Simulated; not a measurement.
# ZrTi (P4/mmm): cell relaxations under several functionals

The task is cell relaxations under several functionals, for ZrTi (P4/mmm).

Program: an electronic-structure code, driven from Python. The levels of theory stand in the script. These are calculated values, not measurements.

### 1 The structure

The structure is tetragonal, space group P4/mmm (No. 123). Conventional cell: a = 3.112 Å, b = 3.112 Å, c = 4.198 Å, α = 90.00°, β = 90.00°, γ = 90.00°. Zr (site symmetry 4/mmm) has 8 Ti at 3.04 Å and 4 Zr at 3.11 Å as nearest neighbours. Around Ti (site symmetry 4/mmm) lie 8 Zr at 3.04 Å and 4 Ti at 3.11 Å.

Input file zrti.extxyz:

```xyz
2
Lattice="3.111935 0.0 0.0 0.0 3.111935 0.0 0.0 0.0 4.197765" Properties=species:S:1:pos:R:3 pbc="T T T"
Zr    1.55596750    1.55596750    2.09888250
Ti    0.00000000    0.00000000    0.00000000
```

### 2 The script

Input file run_lattice.py:

```python
"""How the lattice of ZrTi depends on the functional."""

import warnings

import dft as az
import numpy as np

OCCUPATIONS = "Fermi-Dirac"
KMESH = (11, 11, 8)
FORCE_TOL = 0.01

def edges_and_angles(cell):
    cell = np.asarray(cell)
    a, b, c = np.linalg.norm(cell, axis=1)
    cosines = cell[1] @ cell[2] / (b * c), cell[0] @ cell[2] / (a * c), cell[0] @ cell[1] / (a * b)
    return (a, b, c, *np.degrees(np.arccos(cosines)))


def main() -> None:
    warnings.simplefilter("ignore", az.DeckWarning)

    zrti = az.Crystal.from_extxyz("zrti.extxyz")

    setup = (
        zrti.calculation()
        .occupations(OCCUPATIONS)
        .kpoints(*KMESH, center="gamma")  # the mesh must be finer for metals
        .relax(cell=True, force_tolerance=FORCE_TOL)
    )

    levels = [("pbesol", "none"), ("lda", "none"), ("blyp", "d3bj")]
    print("level            a       b       c    alpha   beta  gamma  V/atom  steps")
    for name, dispersion in levels:
        seen = []
        run = setup.functional(name, dispersion=dispersion).session().plan()
        res = run.execute(on_event=lambda e: seen.append(e) if e["event"] == "relax_step" else None)
        cell = res.lattice.cell_ang
        label = name if dispersion == "none" else f"{name}+{dispersion}"
        print("{:13s} {:7.4f} {:7.4f} {:7.4f} {:6.2f} {:6.2f} {:6.2f}".format(label, *edges_and_angles(cell)), f"{abs(np.linalg.det(cell)) / len(res.lattice.sites):7.3f} {len(seen):5d}")


if __name__ == "__main__":
    main()
```

### 3 The calls as engine input

The engine receives this input (first run):

```yaml
crystal:
  lattice:
    - [3.111935, 0.0, 0.0]
    - [0.0, 3.111935, 0.0]
    - [0.0, 0.0, 4.197765]
  atoms:
    - { symbol: Zr, position: [0.5, 0.5, 0.5] }
    - { symbol: Ti, position: [0.0, 0.0, 0.0] }
kpoints:
  mp_grid:
    grid: [11, 11, 8]
    shift: [0.0, 0.0, 0.0]
hamiltonian:
  xc: pbesol
  dispersion: none
scf:
  occupations:
    method: fermi_dirac
relax:
  f_tol: 0.01
  cell: {}
```

### 4 Launch

Started as:

```
> python run_lattice.py
```

The log of the run:

```text
level            a       b       c    alpha   beta  gamma  V/atom  steps
pbesol         3.0687  3.0687  4.1457  90.00  90.00  90.00  19.519     5
lda            3.0499  3.0499  4.0491  90.00  90.00  90.00  18.832     8
blyp+d3bj      3.0397  3.0397  4.0244  90.00  90.00  90.00  18.592     8
```

Wall time 67 s (1 thread of Arm Neoverse V2, shared host); peak memory 0.48 GiB.

### 5 Inputs of later runs

The engine's inputs for the other runs:

Run 2, against run 1:

```diff
@@ -14 +14 @@
-  xc: pbesol
+  xc: lda
```

Run 3, against run 1:

```diff
@@ -14,2 +14,2 @@
-  xc: pbesol
-  dispersion: none
+  xc: blyp
+  dispersion: d3bj
```

### 6 Run by run

The 3 runs, in the order started:

```tsv
run	functional	dispersion	energy (eV/atom)	final volume (Å³/atom)	SCF cycles in all	CPU time (s)
1	pbesol	none	-3301.2114	19.52	31	16
2	lda	none	-3263.8295	18.83	49	24
3	blyp	d3bj	-3352.5256	18.59	49	25
```

Energies are free energies F = E - TS of the smeared occupations. Totals hang on method, basis and potentials, so only like runs compare.

### 7 The relaxation of run 1, step by step

Relaxation path:

```csv
step,E - E(step 1) (eV/cell),largest force component (eV/Å),pressure (GPa),volume (Å³)
1,0.0000,0.0000,-3.89,40.65
2,0.0056,0.0000,5.00,37.31
3,-0.0203,0.0000,-0.22,39.12
4,-0.0204,0.0000,-0.01,39.04
5,-0.0202,0.0000,-0.01,39.04
```

Step 1 is the start. Step 5 repeats the geometry before it on a plane-wave basis chosen anew for that cell, so its energy need not be comparable with the rows above. Step 2 was tried and not accepted.

|  | before | after | change |
| --- | --- | --- | --- |
| a (Å) | 3.112 | 3.069 | -1.4 % |
| b (Å) | 3.112 | 3.069 | -1.4 % |
| c (Å) | 4.198 | 4.146 | -1.2 % |
| volume (Å³/atom) | 20.33 | 19.52 | -4.0 % |
| shortest distance (Å) | 3.041 | 3.001 | -1.3 % |
| space group (0.01 Å) | P4/mmm | P4/mmm | same |

The run keeps the 16 symmetry operations of the start, so it could not have lowered the symmetry.

### 8 Path of the relaxation of run 3

Relaxation path:

```csv
step,energy from step 1 (eV/cell),largest force component (eV/Å),pressure (GPa),volume (Å³)
1,0.0000,0.0000,-8.12,40.65
2,-0.0478,0.0000,7.10,35.05
3,-0.0931,0.0000,-0.69,37.45
4,-0.0938,0.0000,-0.06,37.23
5,-0.0939,0.0000,0.05,37.19
6,-0.0940,0.0000,0.01,37.19
7,-0.0940,0.0000,0.00,37.18
8,-0.0936,0.0000,-0.01,37.18
```

Step 1 is the start. Step 8 repeats the geometry before it on a plane-wave basis chosen anew for that cell, so its energy need not be comparable with the rows above.

|  | before | after | change |
| --- | --- | --- | --- |
| a (Å) | 3.112 | 3.040 | -2.3 % |
| b (Å) | 3.112 | 3.040 | -2.3 % |
| c (Å) | 4.198 | 4.024 | -4.1 % |
| volume (Å³/atom) | 20.33 | 18.59 | -8.5 % |
| shortest distance (Å) | 3.041 | 2.944 | -3.2 % |
| space group (0.01 Å) | P4/mmm | P4/mmm | same |

Forces and stress were held to the start's 16 operations: a distortion of lower symmetry was not tested.

### 9 Summary of results

| quantity | value |
| --- | --- |
| runs compared | 3 |
| relaxed volume | 18.59 (blyp d3bj) to 19.52 Å³/atom (pbesol) |

**Reading.** From smallest to largest: BLYP+D3BJ (18.59 Å³ an atom, -8.5 % against the start), LDA (18.83 Å³ an atom, -7.4 % against the start) and PBEsol (19.52 Å³ an atom, -4.0 % against the start). The spread is 5.0 % in volume. In run 1, over 2 moves the cell shrank by 4.0 % in volume, and the space group stayed P4/mmm. In run 3, the volume shrank by 8.5 % over 6 moves, and the space group stayed P4/mmm. What to keep in mind:
- Forces vanish by symmetry, so the ions can't move, and the end may be a saddle.
- BLYP and dispersion corrections can be off by several per cent in the lattices of metals, and by several GPa in the pressure at a fixed cell.
- The structure comes from a database of computed cells and needn't be a stable or known phase.
